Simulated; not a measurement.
**SrCd: a line through a two-coordinate scan**

One line of a two-coordinate grid on SrCd (Pm-3m, No. 221; 2 atoms in the cell): amplitude of mode 5 (105 cm⁻¹) is varied, at amplitude of mode 4 (105 cm⁻¹) = −0.137 Å.

Program: an electronic-structure code. Level of theory: DFT PBEsol, scalar-relativistic, plane waves, PAW. These are calculated values, not measurements.

## Step 1: The starting structure

It takes space group Pm-3m (No. 221, cubic). The conventional cell has a = 3.980 Å, b = 3.980 Å, c = 3.980 Å, α = 90.00°, β = 90.00°, γ = 90.00°. Sr (site symmetry m-3m) has 8 Cd at 3.45 Å as nearest neighbours. Cd (site symmetry m-3m) is surrounded by 8 Sr at 3.45 Å.

Coordinates:

```cif
data_structure
_symmetry_space_group_name_H-M 'Pm-3m'
_symmetry_Int_Tables_number 221
_cell_length_a 3.9798
_cell_length_b 3.9798
_cell_length_c 3.9798
_cell_angle_alpha 90.000
_cell_angle_beta 90.000
_cell_angle_gamma 90.000
_cell_volume 63.04
loop_
_atom_site_label
_atom_site_type_symbol
_atom_site_symmetry_multiplicity
_atom_site_Wyckoff_symbol
_atom_site_fract_x
_atom_site_fract_y
_atom_site_fract_z
_atom_site_occupancy
Sr1 Sr 1 b 0.50000 0.50000 0.50000 1
Cd1 Cd 1 a 0.00000 0.00000 0.00000 1
```

It is the result of an earlier relaxation at this level (volume 31.52 Å³/atom; gap on the mesh: none (metal)).

## Step 2: What is varied

The energy is mapped over two normal modes frozen in (zone-centre modes of the cell shown).

The axes are (1) amplitude of mode 4 (105 cm⁻¹), largest displacement: 11 values from −0.137 Å; (2) amplitude of mode 5 (105 cm⁻¹), largest displacement: 11 values from −0.137 Å.

Nothing else is relaxed (the cell and all other modes fixed). Energies count from the relaxed high-symmetry cell. Points are written as (first, second).

The modes come from a phonon run on the reference cell, made beforehand.

The patterns, per unit of each coordinate (Å):

| atom | x1 | y1 | z1 | x2 | y2 | z2 |
| --- | --- | --- | --- | --- | --- | --- |
| Sr1 | 1.000 | 0.000 | 0.000 | 0.000 | 1.000 | 0.000 |
| Cd2 | -0.779 | 0.000 | 0.000 | 0.000 | -0.779 | 0.000 |

## Step 3: Grid point (−0.137 Å, −0.137 Å)

File input.yaml:

```yaml
crystal:
  lattice:
    - [3.9797981076, 0.0, 0.0]
    - [0.0, 3.9797981076, 0.0]
    - [0.0, 0.0, 3.9797981076]
  atoms:
    - { symbol: Sr, position: [0.4655761432, 0.4655761432, 0.5] }
    - { symbol: Cd, position: [0.0268313407, 0.0268313407, 0.0] }
basis:
  ecutwfc: 420
kpoints:
  mp_grid: { grid: [12, 12, 12] }
hamiltonian:
  xc: pbesol
scf:
  occupations: { method: gaussian, width: 0.15 }
output:
  forces: true
  stress: true
  eigenvalues: true
```

Command:

```sh
dft run input.yaml --threads 1 --pin off --max-ram 2048MiB --backend cpu --events-out ev --progress --plain --runs-dir out
```

What it wrote (excerpt; [...] marks lines left out):

```text
Warning: RAYON_NUM_THREADS=1 ignored (pool sized by the plan → 1); use --threads N
[...]
Pseudopotentials: kind: paw
Pseudopotential: Sr, paw, valence charge 10, recommended cutoff 420 eV (normal), Sr.paw
Pseudopotential: Cd, paw, valence charge 20, recommended cutoff 420 eV (normal), Cd.paw
Functional definition: PBEsol
[...]
Crystal: 2 atoms, lattice volume = 63.035 Å³
Basis set: ecut = 420 eV, 1237 PW (Γ), exchange–correlation on 54×54×54 points (8 copies of the dense FFT grid, shifted against one another)
Bands: 19, of which v1, the nominal top of the filled ones, is band 15 counted from 1 (14 counted from 0)
Symmetry: 4 space group operations
Space group: Amm2 (ITA 38), of the structure as read, at distance tolerance 4.0e-5 Å
k-points: 301 of 1728 (time reversal used)
[...]
SCF iter   1: F=—  HF=-11676.783986 eV  |F-HF|=—  |Δ(HF+E_count)|=         —  Δρ=3.08e-3  dr2=4.98e-3  ethr=1.77e-3  ⟨swp⟩=5.9  Hψ=29836  notcnv=0
[...]
SCF iter   6: F=-11676.784540 eV  HF=-11676.784540 eV  |F-HF|=8.56e-9  |Δ(HF+E_count)|=   2.34e-7  Δρ=8.81e-6  dr2=4.26e-8  ethr=3.33e-10  ⟨swp⟩=5.7  Hψ=31071  notcnv=0
[...]
SCF converged after 6 iterations
Free energy (F): -11676.784540 eV
[...]
E sigma→0 (E₀):  -11676.775198 eV
Entropy (-TS):   -0.018683 eV (-9.341 meV/atom)
Fermi energy:    9.282363 eV
[...]
--- Forces (eV/Å), atoms counted from 1 ---
  atom   1  Sr     0.54355865     0.54355865     0.00000000
  atom   2  Cd    -0.54363102    -0.54363102     0.00000000
[...]
--- Stress (GPa, compression-positive) ---
        0.685906       1.002508       0.000000
        1.002508       0.685906       0.000000
        0.000000       0.000000       1.156429
  P = ⅓ Tr σ = 0.8427 GPa (8.427 kbar)
--- Band table (eV; the first three rows and the last of 301) ---
  k-point 0: bands = ["-93.3267", "-54.4048", "-54.4015", "-54.3878", "-26.3163", "-8.2945", "-8.2855", "-8.2741", "0.5895", "0.6067", "0.7373", "0.7699", "0.7703", "3.4074", "10.4331", "10.5499", "13.2581", "13.4332", "13.6440"]
[...]
```

Wall time 21 s (1 thread of Intel Xeon Platinum 8488C (Sapphire Rapids), shared host); peak memory 0.65 GiB.

On the map this point reads 126 meV.

## Step 4: The run at (−0.137 Å, −0.110 Å)

Changes to input.yaml since step 3:

```diff
@@ -6,4 +6,4 @@
   atoms:
-    - { symbol: Sr, position: [0.4655761432, 0.4655761432, 0.5] }
-    - { symbol: Cd, position: [0.0268313407, 0.0268313407, 0.0] }
+    - { symbol: Sr, position: [0.4655761432, 0.4724609146, 0.5] }
+    - { symbol: Cd, position: [0.0268313407, 0.0214650725, 0.0] }
 basis:
```

Command:

```sh
dft run input.yaml --threads 1 --pin off --max-ram 2048MiB --backend cpu --events-out ev --progress --plain --runs-dir out
```

What it wrote (excerpt; [...] marks lines left out):

```text
Warning: RAYON_NUM_THREADS=1 ignored (pool sized by the plan → 1); use --threads N
[...]
[... 4 set-up lines as earlier in the session ...]
[...]
Crystal: 2 atoms, lattice volume = 63.035 Å³
Basis set: ecut = 420 eV, 1237 PW (Γ), exchange–correlation on 54×54×54 points (8 copies of the dense FFT grid, shifted against one another)
Bands: 19, of which v1, the nominal top of the filled ones, is band 15 counted from 1 (14 counted from 0)
Symmetry: 2 space group operations
Space group: Pm (ITA 6), of the structure as read, at distance tolerance 4.0e-5 Å
k-points: 518 of 1728 (time reversal used)
[...]
SCF iter   1: F=—  HF=-11676.807866 eV  |F-HF|=—  |Δ(HF+E_count)|=         —  Δρ=3.08e-3  dr2=5.01e-3  ethr=1.77e-3  ⟨swp⟩=5.8  Hψ=51308  notcnv=0
[...]
SCF iter   6: F=-11676.808394 eV  HF=-11676.808394 eV  |F-HF|=8.10e-9  |Δ(HF+E_count)|=   2.10e-7  Δρ=8.48e-6  dr2=3.91e-8  ethr=3.33e-10  ⟨swp⟩=5.6  Hψ=53324  notcnv=0
[...]
SCF converged after 6 iterations
Free energy (F): -11676.808394 eV
[...]
E sigma→0 (E₀):  -11676.799046 eV
Entropy (-TS):   -0.018697 eV (-9.348 meV/atom)
Fermi energy:    9.284490 eV
[...]
--- Forces (eV/Å), atoms counted from 1 ---
  atom   1  Sr     0.52474983     0.43484639     0.00000000
  atom   2  Cd    -0.52482747    -0.43490817     0.00000000
[...]
--- Stress (GPa, compression-positive) ---
        0.481037       0.805460       0.000000
        0.805460       0.626460       0.000000
        0.000000       0.000000       0.924116
  P = ⅓ Tr σ = 0.6772 GPa (6.772 kbar)
--- Band table (eV; the first three rows and the last of 518) ---
  k-point 0: bands = ["-93.3164", "-54.3932", "-54.3905", "-54.3795", "-26.3181", "-8.2925", "-8.2852", "-8.2763", "0.6017", "0.6162", "0.7518", "0.7787", "0.7788", "3.4066", "10.4614", "10.5675", "13.2707", "13.4032", "13.6012"]
[...]
```

Wall time 36 s (1 thread of Intel Xeon Platinum 8488C (Sapphire Rapids), shared host); peak memory 0.86 GiB.

Energy on the map's scale: 102 meV.

## Step 5: Grid point (−0.137 Å, −0.082 Å)

Changes to input.yaml since step 4:

```diff
@@ -6,4 +6,4 @@
   atoms:
-    - { symbol: Sr, position: [0.4655761432, 0.4724609146, 0.5] }
-    - { symbol: Cd, position: [0.0268313407, 0.0214650725, 0.0] }
+    - { symbol: Sr, position: [0.4655761432, 0.4793456859, 0.5] }
+    - { symbol: Cd, position: [0.0268313407, 0.0160988044, 0.0] }
 basis:
```

Command:

```sh
dft run input.yaml --threads 1 --pin off --max-ram 2048MiB --backend cpu --events-out ev --progress --plain --runs-dir out
```

What it wrote (excerpt; [...] marks lines left out):

```text
Warning: RAYON_NUM_THREADS=1 ignored (pool sized by the plan → 1); use --threads N
[...]
[... 4 set-up lines as earlier in the session ...]
[...]
Crystal: 2 atoms, lattice volume = 63.035 Å³
Basis set: ecut = 420 eV, 1237 PW (Γ), exchange–correlation on 54×54×54 points (8 copies of the dense FFT grid, shifted against one another)
Bands: 19, of which v1, the nominal top of the filled ones, is band 15 counted from 1 (14 counted from 0)
[... 2 set-up lines as earlier in the session ...]
k-points: 518 of 1728 (time reversal used)
[...]
SCF iter   1: F=—  HF=-11676.826463 eV  |F-HF|=—  |Δ(HF+E_count)|=         —  Δρ=3.08e-3  dr2=5.05e-3  ethr=1.77e-3  ⟨swp⟩=5.8  Hψ=51262  notcnv=0
[...]
SCF iter   6: F=-11676.826946 eV  HF=-11676.826946 eV  |F-HF|=7.62e-9  |Δ(HF+E_count)|=   1.91e-7  Δρ=8.10e-6  dr2=3.60e-8  ethr=3.33e-10  ⟨swp⟩=5.6  Hψ=53162  notcnv=0
[...]
SCF converged after 6 iterations
Free energy (F): -11676.826946 eV
[...]
E sigma→0 (E₀):  -11676.817591 eV
Entropy (-TS):   -0.018711 eV (-9.355 meV/atom)
Fermi energy:    9.286202 eV
[...]
--- Forces (eV/Å), atoms counted from 1 ---
  atom   1  Sr     0.51006805     0.32607666     0.00000000
  atom   2  Cd    -0.51015104    -0.32612541     0.00000000
[...]
--- Stress (GPa, compression-positive) ---
        0.321813       0.606056       0.000000
        0.606056       0.577531       0.000000
        0.000000       0.000000       0.743406
  P = ⅓ Tr σ = 0.5476 GPa (5.476 kbar)
--- Band table (eV; the first three rows and the last of 518) ---
  k-point 0: bands = ["-93.3084", "-54.3840", "-54.3820", "-54.3732", "-26.3196", "-8.2907", "-8.2850", "-8.2785", "0.6104", "0.6244", "0.7632", "0.7854", "0.7855", "3.4059", "10.4786", "10.5879", "13.2809", "13.3634", "13.5827"]
[...]
```

Wall time 34 s (1 thread of Intel Xeon Platinum 8488C (Sapphire Rapids), shared host); peak memory 0.86 GiB.

That is 84 meV from the zero.

## Step 6: The run at (−0.137 Å, −0.055 Å)

Changes to input.yaml since step 5:

```diff
@@ -6,4 +6,4 @@
   atoms:
-    - { symbol: Sr, position: [0.4655761432, 0.4793456859, 0.5] }
-    - { symbol: Cd, position: [0.0268313407, 0.0160988044, 0.0] }
+    - { symbol: Sr, position: [0.4655761432, 0.4862304573, 0.5] }
+    - { symbol: Cd, position: [0.0268313407, 0.0107325363, 0.0] }
 basis:
```

Command:

```sh
dft run input.yaml --threads 1 --pin off --max-ram 2048MiB --backend cpu --events-out ev --progress --plain --runs-dir out
```

What it wrote (excerpt; [...] marks lines left out):

```text
Warning: RAYON_NUM_THREADS=1 ignored (pool sized by the plan → 1); use --threads N
[...]
[... 4 set-up lines as earlier in the session ...]
[...]
Crystal: 2 atoms, lattice volume = 63.035 Å³
Basis set: ecut = 420 eV, 1237 PW (Γ), exchange–correlation on 54×54×54 points (8 copies of the dense FFT grid, shifted against one another)
Bands: 19, of which v1, the nominal top of the filled ones, is band 15 counted from 1 (14 counted from 0)
[... 2 set-up lines as earlier in the session ...]
k-points: 518 of 1728 (time reversal used)
[...]
SCF iter   1: F=—  HF=-11676.839735 eV  |F-HF|=—  |Δ(HF+E_count)|=         —  Δρ=3.08e-3  dr2=5.07e-3  ethr=1.77e-3  ⟨swp⟩=5.8  Hψ=51264  notcnv=0
[...]
SCF iter   6: F=-11676.840195 eV  HF=-11676.840195 eV  |F-HF|=7.28e-9  |Δ(HF+E_count)|=   1.77e-7  Δρ=7.81e-6  dr2=3.36e-8  ethr=3.33e-10  ⟨swp⟩=5.6  Hψ=53118  notcnv=0
[...]
SCF converged after 6 iterations
Free energy (F): -11676.840195 eV
[...]
E sigma→0 (E₀):  -11676.830834 eV
Entropy (-TS):   -0.018722 eV (-9.361 meV/atom)
Fermi energy:    9.287450 eV
[...]
--- Forces (eV/Å), atoms counted from 1 ---
  atom   1  Sr     0.49956263     0.21733909     0.00000000
  atom   2  Cd    -0.49964964    -0.21737266     0.00000000
[...]
--- Stress (GPa, compression-positive) ---
        0.208164       0.404955       0.000000
        0.404955       0.541120       0.000000
        0.000000       0.000000       0.614341
  P = ⅓ Tr σ = 0.4545 GPa (4.545 kbar)
--- Band table (eV; the first three rows and the last of 518) ---
  k-point 0: bands = ["-93.3027", "-54.3770", "-54.3758", "-54.3691", "-26.3207", "-8.2888", "-8.2849", "-8.2807", "0.6163", "0.6307", "0.7714", "0.7902", "0.7903", "3.4054", "10.4881", "10.6066", "13.2884", "13.3272", "13.5762"]
[...]
```

It took 31 s on 1 thread of Intel Xeon Platinum 8488C (Sapphire Rapids), shared host; peak memory 0.87 GiB.

Energy on the map's scale: 70 meV.

## Step 7: Point (−0.137 Å, −0.027 Å)

Changes to input.yaml since step 6:

```diff
@@ -6,4 +6,4 @@
   atoms:
-    - { symbol: Sr, position: [0.4655761432, 0.4862304573, 0.5] }
-    - { symbol: Cd, position: [0.0268313407, 0.0107325363, 0.0] }
+    - { symbol: Sr, position: [0.4655761432, 0.4931152286, 0.5] }
+    - { symbol: Cd, position: [0.0268313407, 0.0053662681, 0.0] }
 basis:
```

Command:

```sh
dft run input.yaml --threads 1 --pin off --max-ram 2048MiB --backend cpu --events-out ev --progress --plain --runs-dir out
```

What it wrote (excerpt; [...] marks lines left out):

```text
Warning: RAYON_NUM_THREADS=1 ignored (pool sized by the plan → 1); use --threads N
[...]
[... 4 set-up lines as earlier in the session ...]
[...]
Crystal: 2 atoms, lattice volume = 63.035 Å³
Basis set: ecut = 420 eV, 1237 PW (Γ), exchange–correlation on 54×54×54 points (8 copies of the dense FFT grid, shifted against one another)
Bands: 19, of which v1, the nominal top of the filled ones, is band 15 counted from 1 (14 counted from 0)
[... 2 set-up lines as earlier in the session ...]
k-points: 518 of 1728 (time reversal used)
[...]
SCF iter   1: F=—  HF=-11676.847701 eV  |F-HF|=—  |Δ(HF+E_count)|=         —  Δρ=3.08e-3  dr2=5.09e-3  ethr=1.77e-3  ⟨swp⟩=5.8  Hψ=51249  notcnv=0
[...]
SCF iter   6: F=-11676.848143 eV  HF=-11676.848143 eV  |F-HF|=7.13e-9  |Δ(HF+E_count)|=   1.69e-7  Δρ=7.64e-6  dr2=3.21e-8  ethr=3.33e-10  ⟨swp⟩=5.5  Hψ=52938  notcnv=0
[...]
SCF converged after 6 iterations
Free energy (F): -11676.848143 eV
[...]
E sigma→0 (E₀):  -11676.838778 eV
Entropy (-TS):   -0.018730 eV (-9.365 meV/atom)
Fermi energy:    9.288206 eV
[...]
--- Forces (eV/Å), atoms counted from 1 ---
  atom   1  Sr     0.49325524     0.10865299     0.00000000
  atom   2  Cd    -0.49334471    -0.10867008     0.00000000
[...]
--- Stress (GPa, compression-positive) ---
        0.140015       0.202750       0.000000
        0.202750       0.518686       0.000000
        0.000000       0.000000       0.536915
  P = ⅓ Tr σ = 0.3985 GPa (3.985 kbar)
--- Band table (eV; the first three rows and the last of 518) ---
  k-point 0: bands = ["-93.2992", "-54.3725", "-54.3721", "-54.3669", "-26.3214", "-8.2869", "-8.2849", "-8.2828", "0.6196", "0.6347", "0.7765", "0.7931", "0.7931", "3.4051", "10.4928", "10.6193", "13.2929", "13.3029", "13.5743"]
[...]
```

Run time: 34 s. Hardware: 1 thread of Intel Xeon Platinum 8488C (Sapphire Rapids), shared host; peak memory 0.86 GiB.

Energy on the map's scale: 63 meV.

## Step 8: The line in numbers

```
amplitude of mode 5 (105 cm⁻¹), largest displacement (Å)  step  energy (meV)  slope (meV per Å)  pressure (GPa)  largest force on an atom (eV/Å)
                                                  −0.137     3           126               −967            0.84                             0.77
                                                  −0.110     4           102               −774            0.68                             0.68
                                                  −0.082     5            84               −580            0.55                             0.60
                                                  −0.055     6            70               −387            0.46                             0.55
                                                  −0.027     7            63               −193            0.40                             0.51
                                                   0.000     –            60                  0            0.38                             0.49
                                                   0.027     –            63                193            0.40                             0.51
                                                   0.055     –            70                387            0.46                             0.55
                                                   0.082     –            84                580            0.55                             0.60
                                                   0.110     –           102                774            0.68                             0.68
                                                   0.137     –           126                967            0.84                             0.77
```

Energies count from the relaxed high-symmetry cell. Rows without a step come from runs not printed here or follow by symmetry. Slopes come from the forces and the stress, not from differences of energies.

The lowest point of the line is at 0.000 Å, 60 meV from the zero. A fit to energies and slopes at the lowest point and its two neighbours puts the minimum at 0.0000 Å, with a curvature of about 7100 meV per Å². The highest point, at −0.137 Å, lies 66 meV above the lowest. This is one cut through a surface in two coordinates; the map's lowest point lies off it. With the other coordinates free, the energies away from the reference would be the same or lower.
